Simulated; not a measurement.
# C₂H₃BClNO: a spread of methods and bases, part 2 of 2

Gaussian basis; the settings change from run to run. Earlier steps stand in the parts before.

## Step 6: PBE0-DH/pcseg-2

Options: atoms shaken by 0.08 Å, a point charge of 2.00 e beside it.

Contents of in.yaml:

```yaml
crystal:
  periodic: [false, false, false]
  atoms:
    - {symbol: C, position_ang: [0.279593, -1.631807, -0.344001]}
    - {symbol: B, position_ang: [0.296075, 0.176461, -0.252322]}
    - {symbol: Cl, position_ang: [1.788707, 0.956235, -1.093575]}
    - {symbol: N, position_ang: [-0.779323, 0.941384, 0.400011]}
    - {symbol: C, position_ang: [-1.165225, 1.810715, 0.539555]}
    - {symbol: O, position_ang: [-1.522510, 3.107529, 0.868806]}
    - {symbol: H, position_ang: [0.169820, -1.914316, -1.185855]}
    - {symbol: H, position_ang: [-0.617546, -1.884662, 0.385672]}
    - {symbol: H, position_ang: [1.330281, -1.797974, 0.149354]}
basis:
  gaussian: {orbitals: pcseg-2, point_charges: [{charge: 2.00, position_ang: [6.490, 0.755, -0.869]}]}
hamiltonian: {xc: {name: PBE0-DH}}
output: {forces: true}
```

Started as:

```console
> dft run in.yaml --threads 4 --pin off --events-out ev --progress --plain --max-ram 10444MiB
```

Standard output, cut to the lines that bear on the results:

```text
Functional definition: PBE0-DH
  name "PBE0-DH"
  cite "Brémond & Adamo, J. Chem. Phys. 135, 024106 (2011) doi:10.1063/1.3604569"
  cite "Perdew, Burke & Ernzerhof, Phys. Rev. Lett. 77, 3865 (1996) doi:10.1103/PhysRevLett.77.3865"
[...]
1363 factors; integrals over basis functions are off by at most 1.1e-3 eV
[...]
mean field -18839.97067034 eV, -692.3561519441 hartree, gradient 6.4e-6 eV, S^2 0.000000; 0 other end points of the search recorded, 0 dependent functions left out
10 core orbitals not correlated: weight in the atoms' cores, before any rotation towards them, 1.000 or more for the frozen orbitals, at most 0.000 for the correlated occupied ones
reference -18839.97069301 eV, -692.3561527771 hartree; 16, 16 occupied and 200, 200 virtual orbitals, 1363 factors
second order -33.51721116 eV of doubles, -0.00000000 eV of singles
[...]
Total energy: -18844.16034440 eV, -692.5101196260 hartree
Atom 0 at     0.279593    -1.631807    -0.344001 Å, force     1.288737     7.815797    14.296789 eV/Å
Atom 1 at     0.296075     0.176461    -0.252322 Å, force    -0.568330    -3.395399    -0.480993 eV/Å
Atom 2 at     1.788707     0.956235    -1.093575 Å, force    -1.550992    -0.294547     1.112678 eV/Å
Atom 3 at    -0.779323     0.941384     0.400011 Å, force    21.751870   -43.953792    -9.221399 eV/Å
Atom 4 at    -1.165225     1.810715     0.539555 Å, force   -21.686018    53.300898    10.629441 eV/Å
Atom 5 at    -1.522510     3.107529     0.868806 Å, force     2.080920    -9.255398    -2.599463 eV/Å
Atom 6 at     0.169820    -1.914316    -1.185855 Å, force    -1.176415    -3.933939   -11.005996 eV/Å
Atom 7 at    -0.617546    -1.884662     0.385672 Å, force     2.222042     0.077772    -1.658988 eV/Å
Atom 8 at     1.330281    -1.797974     0.149354 Å, force    -2.218763    -0.408095    -1.055860 eV/Å
Dipole moment:    -0.261777    -0.900283    -0.040168 e Å
```

It took 12 s on 4 threads of Arm Neoverse V1, shared host; peak memory 0.71 GiB.

Largest force 58.517 eV/Å, dipole 4.51 D.

## Step 7: PBE0/pcseg-2

Set apart from the defaults: D4 dispersion.

Contents of in.yaml:

```yaml
crystal:
  periodic: [false, false, false]
  atoms:
    - {symbol: C, position_ang: [0.340125, -1.447990, -0.153245]}
    - {symbol: B, position_ang: [0.372467, 0.104922, -0.189830]}
    - {symbol: Cl, position_ang: [1.731502, 0.932388, -0.965096]}
    - {symbol: N, position_ang: [-0.660342, 0.899520, 0.363913]}
    - {symbol: C, position_ang: [-1.112362, 1.989161, 0.589466]}
    - {symbol: O, position_ang: [-1.620347, 2.998397, 0.848203]}
    - {symbol: H, position_ang: [0.221822, -1.831172, -1.173383]}
    - {symbol: H, position_ang: [-0.474522, -1.839304, 0.456468]}
    - {symbol: H, position_ang: [1.290158, -1.852222, 0.206405]}
basis:
  gaussian: {orbitals: pcseg-2}
hamiltonian: {xc: {name: PBE0}, dispersion: d4}
```

Same command.

Standard output:

```text
Functional definition: PBE0
  name "PBE0"
  cite "Adamo & Barone, J. Chem. Phys. 110, 6158 (1999) doi:10.1063/1.478522"
  cite "Perdew, Burke & Ernzerhof, Phys. Rev. Lett. 77, 3865 (1996) doi:10.1103/PhysRevLett.77.3865"
  parent pbe
  parameter a = 0.25
  parameter kappa = 0.804
  parameter beta = 0.06672455060314922
  exchange = (1 - a)*pbe_x(kappa = kappa, mu = beta*pi^2/3) + a*exact_x
  correlation = pbe_c(beta = beta)
1233 factors; their error is unknown
mean field evaluation 1: about -18843.0825 eV, gradient 7.1e1 eV
mean field evaluation 2: about -18836.5990 eV, gradient 8.7e1 eV
mean field evaluation 4: about -18852.8052 eV, gradient 7.5e0 eV
mean field evaluation 8: about -18852.9737 eV, gradient 4.1e-1 eV
mean field evaluation 16: about -18852.9739 eV, gradient 6.5e-5 eV
mean field -18852.97385789 eV, -692.8340102727 hartree, gradient 6.5e-5 eV, S^2 0.000000; 0 other end points of the search recorded, 0 dependent functions left out
reference -18852.97389154 eV, -692.8340115094 hartree; 26, 26 occupied and 200, 200 virtual orbitals, 1233 factors
Total energy: -18853.14149517 eV, -692.8401708292 hartree
```

Wall time 2.1 s (4 threads of Arm Neoverse V1, shared host); peak memory 0.39 GiB.

## Step 8: revPBE/STO-3G

Set apart from the defaults: charge +1, multiplicity 2, restricted open-shell orbitals, atoms shaken by 0.15 Å, D3(BJ) with three-body dispersion, the search for lower states set to off.

Contents of in.yaml:

```yaml
crystal:
  periodic: [false, false, false]
  atoms:
    - {symbol: C, position_ang: [0.183497, -1.455930, -0.118853]}
    - {symbol: B, position_ang: [0.464179, 0.144736, -0.281318]}
    - {symbol: Cl, position_ang: [1.791840, 1.234318, -0.974373]}
    - {symbol: N, position_ang: [-0.296564, 1.133918, 0.231411]}
    - {symbol: C, position_ang: [-1.298737, 2.050988, 0.366772]}
    - {symbol: O, position_ang: [-1.682036, 2.949503, 0.867973]}
    - {symbol: H, position_ang: [0.150083, -1.691125, -1.024347]}
    - {symbol: H, position_ang: [-0.424135, -2.016101, 0.513360]}
    - {symbol: H, position_ang: [1.667728, -1.795859, -0.127539]}
basis:
  gaussian: {orbitals: STO-3G}
total_charge: 1
magnetization: {spin_polarized: false, initial_magnetization: 1}
hamiltonian: {xc: {name: revPBE}, dispersion: d3bjatm}
scf: {lower_state_search: off}
```

The command is unchanged.

Standard output, cut to the lines that bear on the results:

```text
Functional definition: revPBE
  name "revPBE"
  cite "Zhang & Yang, Phys. Rev. Lett. 80, 890 (1998) doi:10.1103/PhysRevLett.80.890"
  cite "Perdew, Burke & Ernzerhof, Phys. Rev. Lett. 77, 3865 (1996) doi:10.1103/PhysRevLett.77.3865"
[...]
487 factors; integrals over basis functions are off by at most 1.1e-4 eV
[...]
mean field -18625.83267705 eV, -684.4867258387 hartree, gradient 3.7e-6 eV, S^2 0.750000; 0 other end points of the search recorded, 0 dependent functions left out
reference -18625.83270303 eV, -684.4867267936 hartree; 26, 25 occupied and 11, 12 virtual orbitals, 487 factors
Total energy: -18626.34878409 eV, -684.5056924226 hartree
Checks for a lower state left out: stability, starts, cluster_reference, orbital_swaps, neighbouring_geometries, increment
```

Wall time 0.5 s (4 threads of Arm Neoverse V1, shared host).

## Step 9: PBEsol/cc-pVTZ

Set apart from the defaults: atoms shaken by 0.03 Å, relativity set to scalar, high accuracy.

Contents of in.yaml:

```yaml
crystal:
  periodic: [false, false, false]
  atoms:
    - {symbol: C, position_ang: [0.310055, -1.453807, -0.174663]}
    - {symbol: B, position_ang: [0.383220, 0.118017, -0.213517]}
    - {symbol: Cl, position_ang: [1.752120, 0.920366, -0.960251]}
    - {symbol: N, position_ang: [-0.662676, 0.868511, 0.337730]}
    - {symbol: C, position_ang: [-1.074834, 1.992371, 0.569216]}
    - {symbol: O, position_ang: [-1.664091, 3.003810, 0.847597]}
    - {symbol: H, position_ang: [0.218514, -1.842283, -1.174700]}
    - {symbol: H, position_ang: [-0.474159, -1.854807, 0.498006]}
    - {symbol: H, position_ang: [1.293063, -1.818307, 0.218737]}
basis:
  gaussian: {orbitals: cc-pVTZ}
hamiltonian: {xc: {name: PBEsol}, pseudopotentials: {relativity: scalar}}
accuracy: high
output: {forces: true}
```

The command is unchanged.

Standard output, cut to the lines that bear on the results:

```text
Functional definition: PBEsol
  name "PBEsol"
  cite "Perdew et al., Phys. Rev. Lett. 100, 136406 (2008) doi:10.1103/PhysRevLett.100.136406"
  cite "Perdew, Burke & Ernzerhof, Phys. Rev. Lett. 77, 3865 (1996) doi:10.1103/PhysRevLett.77.3865"
  parent pbesol
[...]
3865 factors; integrals over basis functions are off by at most 1.4e-8 eV
[...]
mean field -18844.95694550 eV, -692.5393941767 hartree, gradient 3.8e-8 eV, S^2 0.000000; 0 other end points of the search recorded, 0 dependent functions left out
[...]
reference -18844.95694887 eV, -692.5393943005 hartree; 26, 26 occupied and 200, 200 virtual orbitals, 3865 factors
Total energy: -18844.95694887 eV, -692.5393943005 hartree
Relativity: scalar
Atom 0 at     0.310055    -1.453807    -0.174663 Å, force     0.763225     0.540606     1.277401 eV/Å
Atom 1 at     0.383220     0.118017    -0.213517 Å, force     0.000682    -1.231385    -0.074080 eV/Å
Atom 2 at     1.752120     0.920366    -0.960251 Å, force     0.240384     0.176853    -0.137739 eV/Å
Atom 3 at    -0.662676     0.868511     0.337730 Å, force    -0.400709     1.272234     0.368209 eV/Å
Atom 4 at    -1.074834     1.992371     0.569216 Å, force    -1.777461     1.754078     0.596566 eV/Å
Atom 5 at    -1.664091     3.003810     0.847597 Å, force     1.611209    -2.248616    -0.643264 eV/Å
Atom 6 at     0.218514    -1.842283    -1.174700 Å, force    -0.138651    -0.449272    -0.751824 eV/Å
Atom 7 at    -0.474159    -1.854807     0.498006 Å, force     0.058354     0.171029    -0.363434 eV/Å
Atom 8 at     1.293063    -1.818307     0.218737 Å, force    -0.357034     0.014473    -0.271834 eV/Å
Dipole moment:     0.026418    -0.303634     0.000084 e Å
```

Run time: 12 s. Hardware: 4 threads of Arm Neoverse V1, shared host; peak memory 1.2 GiB.

Largest force 2.840 eV/Å, dipole 1.46 D.

## Step 10: revPBE/cc-pVTZ

This run has multiplicity 3, D3(BJ) dispersion.

Contents of in.yaml:

```yaml
crystal:
  periodic: [false, false, false]
  atoms:
    - {symbol: C, position_ang: [0.340125, -1.447990, -0.153245]}
    - {symbol: B, position_ang: [0.372467, 0.104922, -0.189830]}
    - {symbol: Cl, position_ang: [1.731502, 0.932388, -0.965096]}
    - {symbol: N, position_ang: [-0.660342, 0.899520, 0.363913]}
    - {symbol: C, position_ang: [-1.112362, 1.989161, 0.589466]}
    - {symbol: O, position_ang: [-1.620347, 2.998397, 0.848203]}
    - {symbol: H, position_ang: [0.221822, -1.831172, -1.173383]}
    - {symbol: H, position_ang: [-0.474522, -1.839304, 0.456468]}
    - {symbol: H, position_ang: [1.290158, -1.852222, 0.206405]}
basis:
  gaussian: {orbitals: cc-pVTZ}
magnetization: {spin_polarized: true, initial_magnetization: 2}
hamiltonian: {xc: {name: revPBE}, dispersion: d3bj}
```

Same command.

Standard output, cut to the lines that bear on the results:

```text
Functional definition: revPBE
  name "revPBE"
  cite "Zhang & Yang, Phys. Rev. Lett. 80, 890 (1998) doi:10.1103/PhysRevLett.80.890"
  cite "Perdew, Burke & Ernzerhof, Phys. Rev. Lett. 77, 3865 (1996) doi:10.1103/PhysRevLett.77.3865"
[...]
1335 factors; their error is unknown
[...]
mean field -18855.10375175 eV, -692.9122824285 hartree, gradient 7.9e-6 eV, S^2 2.006170; 10 other end points of the search recorded, 0 dependent functions left out
reference -18855.10379926 eV, -692.9122841744 hartree; 27, 25 occupied and 199, 201 virtual orbitals, 1335 factors
Total energy: -18855.59737440 eV, -692.9304227263 hartree
```

Wall time 16 s (4 threads of Arm Neoverse V1, shared host); peak memory 0.47 GiB.

⟨S²⟩ 2.006.

## Step 11: The runs in one table

```tsv
level	charge	multiplicity	geometry	functions	energy (eV)	time
wB97/cc-pVDZ	0	1	relaxed	103	-18897.539	2.7 s
wB97/pcseg-2	1	2	shaken	226	-18851.624	27 s
LC-wPBE/def2-mTZVP	0	1	relaxed	131	-18855.833	5.5 s
HSE06/def2-mTZVP	1	2	shaken, point charge	131	-18835.567	4.5 s
PBE0-DH/pcseg-2	0	1	shaken, point charge	226	-18844.160	12 s
PBE0/pcseg-2	0	1	relaxed	226	-18853.141	2.1 s
revPBE/STO-3G	1	2	shaken	37	-18626.349	0.5 s
PBEsol/cc-pVTZ	0	1	shaken	226	-18844.957	12 s
revPBE/cc-pVTZ	0	3	relaxed	226	-18855.597	16 s
```

## Step 12: What came out

This closing draws on all 2 parts.

| quantity | value |
| --- | --- |
| runs | 9 |
| quickest | revPBE/STO-3G, 0.5 s |
| slowest | wB97/pcseg-2, 27 s |
| spread of total energies, same state and geometry | 44.4 eV |
| dipole, same state and geometry | 1.61 to 1.70 D |

In words: Run time spans a factor of 53, from revPBE/STO-3G to wB97/pcseg-2. The jobs differ in tasks and options as well as level. The totals spread over 44 eV; they can't be compared across methods or bases. Some of these runs are scalar-relativistic and others not, which shifts the totals of all-electron atoms past neon by eV; core potentials, where a basis has them, take the core out of the total altogether. At the PBE0-D4/def2-TZVP geometry and in the same state, runs without warnings or point charges leave forces up to 0.90 eV/Å (wB97/cc-pVDZ), against 2.8 eV/Å where the atoms were moved.
